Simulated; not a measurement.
# ZrNbB2 (Amm2): a series of runs

The runs below take ZrNbB2 through band structure, single point, equation of state, with LDA, r2SCAN.

Everything below comes from runs of the program. Logs are shortened: lines on timing, memory, paths and dates and some standing lists are left out, and cuts for length are marked.

## (1) The crystal as given

Symmetry: Amm2, No. 38, orthorhombic system. The conventional cell has a = 3.193 Å, b = 3.427 Å, c = 9.184 Å, α = 90.00°, β = 90.00°, γ = 90.00°. Nb (site symmetry mm2) has 6 B at 2.42 to 2.45 Å as nearest neighbours. Around Zr (site symmetry mm2) lie 7 B at 2.52 to 2.70 Å. Around B (site symmetry mm2) lie 2 B at 1.87 Å. B (site symmetry mm2) has 2 B at 1.87 Å as nearest neighbours.

The cell comes from a database or a generator and needn't be the stable form of this composition.

## (2) Band structure, LDA

File input.yaml:

```yaml
crystal:
  lattice:
    - [3.192974, 0.0, 0.0]
    - [0.0, 1.713426, 4.591956]
    - [0.0, -1.713426, 4.591956]
  atoms:
    - { symbol: Nb, position: [0.5, 0.861774, 0.861774] }
    - { symbol: Zr, position: [0.0, 0.148371, 0.148371] }
    - { symbol: B, position: [0.0, 0.44188, 0.44188] }
    - { symbol: B, position: [0.5, 0.547974, 0.547974] }
hamiltonian:
  xc: lda
  pseudopotentials: { kind: paw }
kpoints:
  mp_grid: { grid: [8, 8, 8] }
  band_path:
    path:
      - [[0.0, 0.0, 0.0], [0.0, 0.2848076961, -0.2848076961], [0.0, 0.0, -0.5], [-0.5, 0.0, -0.5], [-0.5, 0.2848076961, -0.2848076961], [-0.5, 0.0, 0.0], [0.0, 0.0, 0.0], [0.0, -0.5, -0.5], [0.0, -0.2848076961, -0.7151923039], [-0.5, -0.2848076961, -0.7151923039], [-0.5, -0.5, -0.5], [0.0, -0.5, -0.5]]
      - [[-0.5, 0.0, 0.0], [-0.5, -0.5, -0.5]]
    npoints: 14
scf:
  occupations: { method: fermi_dirac, width: 0.05 }
  n_extra_bands: 10
output:
  forces: true
  stress: true
  eigenvalues: true
  fatbands: true
```

Potentials or basis: built-in PAW.

Launch:

```console
$ dft run input.yaml --threads 2 --pin off --max-ram 5632MiB --backend cpu --events-out ev --progress --plain --runs-dir out
```

Output:

```text
Warning: RAYON_NUM_THREADS=2 ignored (pool sized by the plan → 2); use --threads N
scf.n_extra_bands = 10 over 16 filled bands (N_el = 31.0): the run solves 26 bands
Engine: dft, aarch64-unknown-linux-gnu
Pseudopotentials: kind: paw
Pseudopotential: Nb, paw, valence charge 13, recommended cutoff 420 eV (normal), Nb.paw
Pseudopotential: Zr, paw, valence charge 12, recommended cutoff 420 eV (normal), Zr.paw
Pseudopotential: B, paw, valence charge 3, recommended cutoff 420 eV (normal), B.paw
Functional definition: SPW92
  exchange = slater_x
  correlation = pw_c
Crystal: 4 atoms, lattice volume = 50.244 Å³
Basis set: ecut = 420 eV, 977 PW (Γ)
Bands: 26, of which v1, the nominal top of the filled ones, is band 16 counted from 1 (15 counted from 0)
Symmetry: 4 space group operations
Space group: Amm2 (ITA 38), of the structure as read, at distance tolerance 3.7e-5 Å
k-points: 105 of 512 (time reversal used)
Non-local potential: Nb, projectors of the file, l = 0: 3, l = 1: 2, l = 2: 2, l = 3: 1
Non-local potential: Zr, projectors of the file, l = 0: 3, l = 1: 2, l = 2: 2, l = 3: 2
Non-local potential: B, projectors of the file, l = 0: 2, l = 1: 2, l = 2: 1
PAW form: soft (Blöchl's): semilocal exchange-correlation on the pseudo side does not see the compensation charge
PAW frozen core: Nb, regenerated for the run's functional, and the local potential with it (the file was generated under x = pbe(κ = 0.804, μ = 0.2195149727645171), c = pbe(β = 0.06672455060314922))
PAW frozen core: Zr, regenerated for the run's functional, and the local potential with it (the file was generated under x = pbe(κ = 0.804, μ = 0.2195149727645171), c = pbe(β = 0.06672455060314922))
PAW frozen core: B, regenerated for the run's functional, and the local potential with it (the file was generated under x = pbe(κ = 0.804, μ = 0.2195149727645171), c = pbe(β = 0.06672455060314922))
PAW one-centre angular grid: Nb, 590 points (default); XC on 64 Gauss nodes
PAW one-centre angular grid: Zr, 590 points (default); XC on 64 Gauss nodes
PAW one-centre angular grid: B, 110 points (default); XC on 64 Gauss nodes
Initial density: superposition of atomic densities (neutral atoms: chi_scale 0, normalization atom), corrected by the library's trained network
Initial wavefunctions: pseudopotential atomic-orbital guess
Functional: x = slater, c = lda
SCF iter   1: F=—  HF=-8822.601824 eV  |F-HF|=—  |Δ(HF+E_count)|=         —  Δρ=6.36e-3  dr2=8.65e-3  ethr=1.77e-3  ⟨swp⟩=5.7  Hψ=12209  notcnv=0  defer=125
preconditioner: auto → Kerker (q_TF=auto, 2.517 Å⁻¹)  [metal: Δε(μ)=0.019 eV  Ē_g=8.728 eV  σ=0.050 eV  W_gap=0.09  n_scr=12 (ndim 8)  ℏωp=20.3 eV  f_vac=0.000  D(μ)=1.37/eV (n_scr^D=8)]
SCF iter   2: F=—  HF=-8822.600478 eV  |F-HF|=—  |Δ(HF+E_count)|=   1.35e-3  Δρ=3.59e-3  dr2=2.99e-3  ethr=2.79e-5  ⟨swp⟩=1.2  Hψ=3664  notcnv=0  defer=160
SCF iter   3: F=—  HF=-8822.599935 eV  |F-HF|=—  |Δ(HF+E_count)|=   5.44e-4  Δρ=2.97e-4  dr2=6.62e-5  ethr=9.66e-6  ⟨swp⟩=2.1  Hψ=3175  notcnv=0  defer=160
SCF iter   4: F=—  HF=-8822.599921 eV  |F-HF|=—  |Δ(HF+E_count)|=   1.40e-5  Δρ=6.98e-5  dr2=2.98e-6  ethr=2.14e-7  ⟨swp⟩=2.5  Hψ=3495  notcnv=0  defer=160
SCF iter   5: F=—  HF=-8822.599920 eV  |F-HF|=—  |Δ(HF+E_count)|=   8.14e-7  Δρ=2.05e-5  dr2=1.51e-7  ethr=9.60e-9  ⟨swp⟩=2.3  Hψ=3509  notcnv=0  defer=160
SCF iter   6: F=-8822.599920 eV  HF=-8822.599920 eV  |F-HF|=5.71e-10  |Δ(HF+E_count)|=   3.43e-8  Δρ=2.26e-6  dr2=1.97e-9  ethr=3.23e-10  ⟨swp⟩=7.9  Hψ=10094  notcnv=0
SCF 1 converged in 6 iterations: F = -8822.599920 eV  dr2 = 1.97e-9
NSCF: frozen V_eff on 170 k-points
SCF converged after 6 iterations
Free energy (F): -8822.599920 eV
Harris-Foulkes:  -8822.599920 eV  (|F-HF|=5.71e-10)
Internal energy: -8822.588065 eV  (E = F + TS)
E sigma→0 (E₀):  -8822.593992 eV
Entropy (-TS):   -0.011855 eV (-2.964 meV/atom)
Fermi energy:    15.257683 eV
--- Per-component energies (eV) ---
  E_band       = -121.161738
  E_kinetic    = 826.039740
  E_local      = -1325.825257  (includes V_loc(G=0)·N_el)
  E_nonlocal   = 229.208491
  E_hartree    = 415.357064
  E_xc         = -400.564352
  E_vxc        = -481.604693  (∫ρ·V_xc dr)
  E_paw        = -5958.619141  (= ΣΔE_a)
  E_vpaw       = -199.694458  (= ΣTr[D̂ρ^β])
  E_aug_tail   = 0.000023  (compensation charges beyond the density's cutoff)
  E_ewald      = -2609.072397
  E_core_change = 0.887764  (= ΣΔE_core)
  E_smearing   = -0.011855  (= −TS)
  E_closure    = 0.000000  (closes the sum)
  Σ components = -8822.599920   (vs F -8822.599920, Δ=0.00e0)
--- Forces (eV/Å), atoms counted from 1 ---
  atom   1  Nb     0.00000000     0.00000000     0.14339480
  atom   2  Zr     0.00000000     0.00000000    -0.08968118
  atom   3  B      0.00000000     0.00000000     0.07835708
  atom   4  B      0.00000000     0.00000000    -0.13206825
  max |Σ_I F_I| component: 2.46e-6 eV/Å
--- Stress (GPa, compression-positive) ---
      -10.169328       0.000000       0.000000
        0.000000     -11.145301       0.000000
        0.000000       0.000000     -10.622776
  P = ⅓ Tr σ = -10.6458 GPa (-106.458 kbar)
--- Band table (eV; the first three rows and the last of 105) ---
  k-point 0: bands = ["-39.0336", "-32.4796", "-15.2607", "-15.1582", "-14.9629", "-10.6577", "-10.5344", "-10.3261", "4.7599", "9.6379", "12.6911", "12.7447", "13.1581", "13.2252", "15.2707", "16.3742", "16.9398", "17.3677", "18.1003", "19.2855", "19.8341", "20.5781", "20.8702", "22.6774", "23.3912", "23.4022"]
  k-point 1: bands = ["-39.0316", "-32.4764", "-15.2553", "-15.1908", "-14.9592", "-10.6602", "-10.5813", "-10.3226", "4.9657", "9.8232", "11.6076", "12.9546", "13.1148", "14.1495", "15.4555", "16.2072", "16.2182", "17.2953", "17.8950", "19.7789", "19.9028", "20.3855", "21.6085", "22.4579", "22.9130", "23.5356"]
  k-point 2: bands = ["-39.0266", "-32.4685", "-15.2695", "-15.2419", "-14.9502", "-10.7170", "-10.6400", "-10.3140", "5.4579", "10.1243", "10.9720", "12.8558", "13.1495", "14.4613", "15.5752", "15.7815", "16.5803", "16.8014", "17.4227", "19.2108", "20.4708", "20.9252", "21.3798", "22.1834", "23.1947", "24.2300"]
  k-point 104: bands = ["-39.0027", "-32.4283", "-15.3490", "-15.2202", "-15.1142", "-10.8789", "-10.6059", "-10.4690", "7.5521", "7.8350", "12.3675", "12.6229", "13.3669", "14.0665", "14.5099", "15.0536", "15.9090", "16.9352", "17.0774", "17.2669", "19.4980", "21.1856", "24.4701", "24.7205", "25.0226", "25.1916"]
```

It took 18 s on 2 threads of Arm Neoverse V1, shared host; peak memory 0.44 GiB.

What came out:

```
Free energy            : -8822.5999 eV
Pressure               : -10.6 GPa
Largest force          : 0.143 eV/Å
Band gap on the k mesh : none (metal or under the smearing width)
```

Forces in eV/Å, atoms in the order of the input:
```
Nb   0.000  0.000  0.143
Zr   0.000  0.000 -0.090
B    0.000  0.000  0.078
B    0.000  0.000 -0.132
```

Levels at the corners of the path, in eV from the Fermi level:
```csv
point,band 14,band 15,band 16,band 17,band 18,band 19
Γ,-2.03,0.01,1.12,1.68,2.11,2.84
X,-1.26,-0.07,0.73,0.79,1.86,2.79
S,-1.46,0.11,0.23,1.40,2.30,2.69
R,-2.42,-0.27,-0.25,3.17,4.20,4.82
A,-2.32,-0.11,-0.09,2.88,4.12,4.15
Z,-2.32,-1.22,-0.58,3.65,3.74,4.37
Γ,-2.03,0.01,1.12,1.68,2.11,2.84
Y,-2.24,-0.77,1.81,2.32,2.75,2.86
X1,-1.26,-0.07,0.73,0.79,1.86,2.79
A1,-2.32,-0.11,-0.09,2.88,4.12,4.15
T,-1.19,-0.75,-0.20,0.65,1.68,1.82
Y,-2.24,-0.77,1.81,2.32,2.75,2.86
Z,-2.32,-1.22,-0.58,3.65,3.74,4.37
T,-1.19,-0.75,-0.20,0.65,1.68,1.82
```

Caveat: the PAW data sets come from PBE, with cores solved anew for the run's functional, which leaves a small shift of forces and pressure.

## (3) Single point, LDA, 11.81 Å³/atom (volume scaled by 0.94)

File input.yaml:

```yaml
crystal:
  lattice:
    - [3.1277929759, 0.0, 0.0]
    - [0.0, 1.6784483079, 4.4982163094]
    - [0.0, -1.6784483079, 4.4982163094]
  atoms:
    - { symbol: Nb, position: [0.5, 0.861774, 0.861774] }
    - { symbol: Zr, position: [0.0, 0.148371, 0.148371] }
    - { symbol: B, position: [0.0, 0.44188, 0.44188] }
    - { symbol: B, position: [0.5, 0.547974, 0.547974] }
hamiltonian:
  xc: lda
  pseudopotentials: { kind: paw }
kpoints:
  mp_grid: { grid: [8, 8, 8] }
scf:
  occupations: { method: fermi_dirac, width: 0.05 }
output:
  forces: true
  stress: true
  eigenvalues: true
```

Potentials or basis: built-in PAW.

Launch:

```console
$ dft run input.yaml --threads 2 --pin off --max-ram 5632MiB --backend cpu --events-out ev --progress --plain --runs-dir out
```

Output:

```text
Warning: RAYON_NUM_THREADS=2 ignored (pool sized by the plan → 2); use --threads N
Engine: dft, aarch64-unknown-linux-gnu
Pseudopotentials: kind: paw
Pseudopotential: Nb, paw, valence charge 13, recommended cutoff 420 eV (normal), Nb.paw
Pseudopotential: Zr, paw, valence charge 12, recommended cutoff 420 eV (normal), Zr.paw
Pseudopotential: B, paw, valence charge 3, recommended cutoff 420 eV (normal), B.paw
Functional definition: SPW92
  exchange = slater_x
  correlation = pw_c
Crystal: 4 atoms, lattice volume = 47.230 Å³
Basis set: ecut = 420 eV, 949 PW (Γ)
Bands: 20, of which v1, the nominal top of the filled ones, is band 16 counted from 1 (15 counted from 0)
Symmetry: 4 space group operations
Space group: Amm2 (ITA 38), of the structure as read, at distance tolerance 3.6e-5 Å
k-points: 105 of 512 (time reversal used)
Non-local potential: Nb, projectors of the file, l = 0: 3, l = 1: 2, l = 2: 2, l = 3: 1
Non-local potential: Zr, projectors of the file, l = 0: 3, l = 1: 2, l = 2: 2, l = 3: 2
Non-local potential: B, projectors of the file, l = 0: 2, l = 1: 2, l = 2: 1
PAW form: soft (Blöchl's): semilocal exchange-correlation on the pseudo side does not see the compensation charge
PAW frozen core: Nb, regenerated for the run's functional, and the local potential with it (the file was generated under x = pbe(κ = 0.804, μ = 0.2195149727645171), c = pbe(β = 0.06672455060314922))
PAW frozen core: Zr, regenerated for the run's functional, and the local potential with it (the file was generated under x = pbe(κ = 0.804, μ = 0.2195149727645171), c = pbe(β = 0.06672455060314922))
PAW frozen core: B, regenerated for the run's functional, and the local potential with it (the file was generated under x = pbe(κ = 0.804, μ = 0.2195149727645171), c = pbe(β = 0.06672455060314922))
PAW one-centre angular grid: Nb, 590 points (default); XC on 64 Gauss nodes
PAW one-centre angular grid: Zr, 590 points (default); XC on 64 Gauss nodes
PAW one-centre angular grid: B, 110 points (default); XC on 64 Gauss nodes
Initial density: superposition of atomic densities (neutral atoms: chi_scale 0, normalization atom), corrected by the library's trained network
Initial wavefunctions: pseudopotential atomic-orbital guess
Functional: x = slater, c = lda
SCF iter   1: F=—  HF=-8822.678974 eV  |F-HF|=—  |Δ(HF+E_count)|=         —  Δρ=6.67e-3  dr2=1.05e-2  ethr=1.77e-3  ⟨swp⟩=5.8  Hψ=9775  notcnv=0
preconditioner: auto → Kerker (q_TF=auto, 2.543 Å⁻¹)  [metal: Δε(μ)=0.044 eV  Ē_g=6.528 eV  σ=0.050 eV  W_gap=0.22  n_scr=12 (ndim 8)  ℏωp=20.9 eV  f_vac=0.000  D(μ)=1.40/eV (n_scr^D=8)]
SCF iter   2: F=—  HF=-8822.677080 eV  |F-HF|=—  |Δ(HF+E_count)|=   1.89e-3  Δρ=3.70e-3  dr2=3.25e-3  ethr=3.37e-5  ⟨swp⟩=1.0  Hψ=2953  notcnv=0
SCF iter   3: F=—  HF=-8822.676390 eV  |F-HF|=—  |Δ(HF+E_count)|=   6.90e-4  Δρ=6.08e-4  dr2=2.50e-4  ethr=1.05e-5  ⟨swp⟩=2.3  Hψ=2893  notcnv=0
SCF iter   4: F=—  HF=-8822.676341 eV  |F-HF|=—  |Δ(HF+E_count)|=   4.89e-5  Δρ=1.74e-4  dr2=1.33e-5  ethr=8.06e-7  ⟨swp⟩=2.3  Hψ=2581  notcnv=0
SCF iter   5: F=—  HF=-8822.676338 eV  |F-HF|=—  |Δ(HF+E_count)|=   3.42e-6  Δρ=2.08e-5  dr2=1.69e-7  ethr=4.29e-8  ⟨swp⟩=2.4  Hψ=3434  notcnv=0
SCF iter   6: F=-8822.676338 eV  HF=-8822.676338 eV  |F-HF|=3.19e-9  |Δ(HF+E_count)|=   2.06e-8  Δρ=4.90e-6  dr2=8.97e-9  ethr=3.23e-10  ⟨swp⟩=5.1  Hψ=8346  notcnv=0
SCF 1 converged in 6 iterations: F = -8822.676338 eV  dr2 = 8.97e-9
SCF converged after 6 iterations
Free energy (F): -8822.676338 eV
Harris-Foulkes:  -8822.676338 eV  (|F-HF|=3.19e-9)
Internal energy: -8822.664063 eV  (E = F + TS)
E sigma→0 (E₀):  -8822.670200 eV
Entropy (-TS):   -0.012275 eV (-3.069 meV/atom)
Fermi energy:    16.350477 eV
--- Per-component energies (eV) ---
  E_band       = -86.095004
  E_kinetic    = 834.741448
  E_local      = -1259.156469  (includes V_loc(G=0)·N_el)
  E_nonlocal   = 229.901406
  E_hartree    = 397.128524
  E_xc         = -403.532850
  E_vxc        = -485.457947  (∫ρ·V_xc dr)
  E_paw        = -5959.190264  (= ΣΔE_a)
  E_vpaw       = -200.381214  (= ΣTr[D̂ρ^β])
  E_aug_tail   = 0.000023  (compensation charges beyond the density's cutoff)
  E_ewald      = -2663.443646
  E_core_change = 0.887764  (= ΣΔE_core)
  E_smearing   = -0.012275  (= −TS)
  E_closure    = -0.000000  (closes the sum)
  Σ components = -8822.676338   (vs F -8822.676338, Δ=0.00e0)
--- Forces (eV/Å), atoms counted from 1 ---
  atom   1  Nb     0.00000000     0.00000000    -0.16193670
  atom   2  Zr     0.00000000    -0.00000000     0.09465426
  atom   3  B      0.00000000    -0.00000000     0.01782756
  atom   4  B      0.00000000     0.00000000     0.04946787
  max |Σ_I F_I| component: 1.30e-5 eV/Å
--- Stress (GPa, compression-positive) ---
        4.112590      -0.000000      -0.000000
       -0.000000       2.594769       0.000000
       -0.000000       0.000000       2.865420
  P = ⅓ Tr σ = 3.1909 GPa (31.909 kbar)
--- Band table (eV; the first three rows and the last of 105) ---
  k-point 0: bands = ["-37.7690", "-31.1638", "-14.0608", "-13.9147", "-13.6921", "-9.3827", "-9.2319", "-8.9865", "5.6334", "10.4930", "13.5976", "13.7304", "14.1483", "14.3122", "16.3869", "17.5473", "18.1497", "18.6354", "19.4302", "20.6539"]
  k-point 1: bands = ["-37.7662", "-31.1596", "-14.0535", "-13.9566", "-13.6872", "-9.3880", "-9.2893", "-8.9822", "5.8597", "10.6969", "12.5628", "13.8604", "14.1033", "15.3173", "16.5493", "17.3680", "17.3707", "18.5337", "19.1907", "21.1909"]
  k-point 2: bands = ["-37.7594", "-31.1494", "-14.0585", "-14.0344", "-13.6752", "-9.4632", "-9.3596", "-8.9718", "6.3910", "11.0391", "11.8989", "13.8212", "14.1141", "15.6553", "16.6819", "16.8919", "17.7545", "17.9860", "18.6541", "20.5754"]
  k-point 104: bands = ["-37.7279", "-31.0976", "-14.1776", "-14.0097", "-13.8583", "-9.6548", "-9.3199", "-9.1498", "8.4429", "8.7621", "13.5005", "13.7978", "14.3301", "15.0707", "15.5107", "16.0838", "17.0304", "18.0895", "18.2473", "18.4380"]
```

It took 5.3 s on 2 threads of Arm Neoverse V1, shared host; peak memory 0.41 GiB.

Results:

- Free energy: -8822.6763 eV
- Pressure: 3.2 GPa
- Largest force: 0.162 eV/Å
- Band gap on the k mesh: none (metal or under the smearing width)

Caveat: the PAW data sets come from PBE, with cores solved anew for the run's functional, which leaves a small shift of forces and pressure.

## (4) Single point, LDA, 12.06 Å³/atom (volume scaled by 0.96)

Edit input.yaml of step 3 so:

```diff
@@ -2,5 +2,5 @@
   lattice:
-    - [3.1277929759, 0.0, 0.0]
-    - [0.0, 1.6784483079, 4.4982163094]
-    - [0.0, -1.6784483079, 4.4982163094]
+    - [3.1498204127, 0.0, 0.0]
+    - [0.0, 1.6902687559, 4.5298949328]
+    - [0.0, -1.6902687559, 4.5298949328]
   atoms:
```

Launch:

```console
$ dft run input.yaml --threads 2 --pin off --max-ram 5632MiB --backend cpu --events-out ev --progress --plain --runs-dir out
```

Wall time 5.4 s (2 threads of Arm Neoverse V1, shared host); peak memory 0.41 GiB.

It converged, with:

* Free energy: -8822.6802 eV
* Pressure: -1.9 GPa
* Largest force: 0.051 eV/Å
* Band gap on the k mesh: none (metal or under the smearing width)

Caveat: the PAW data sets come from PBE, with cores solved anew for the run's functional, which leaves a small shift of forces and pressure.

[end of part 1 of 2]
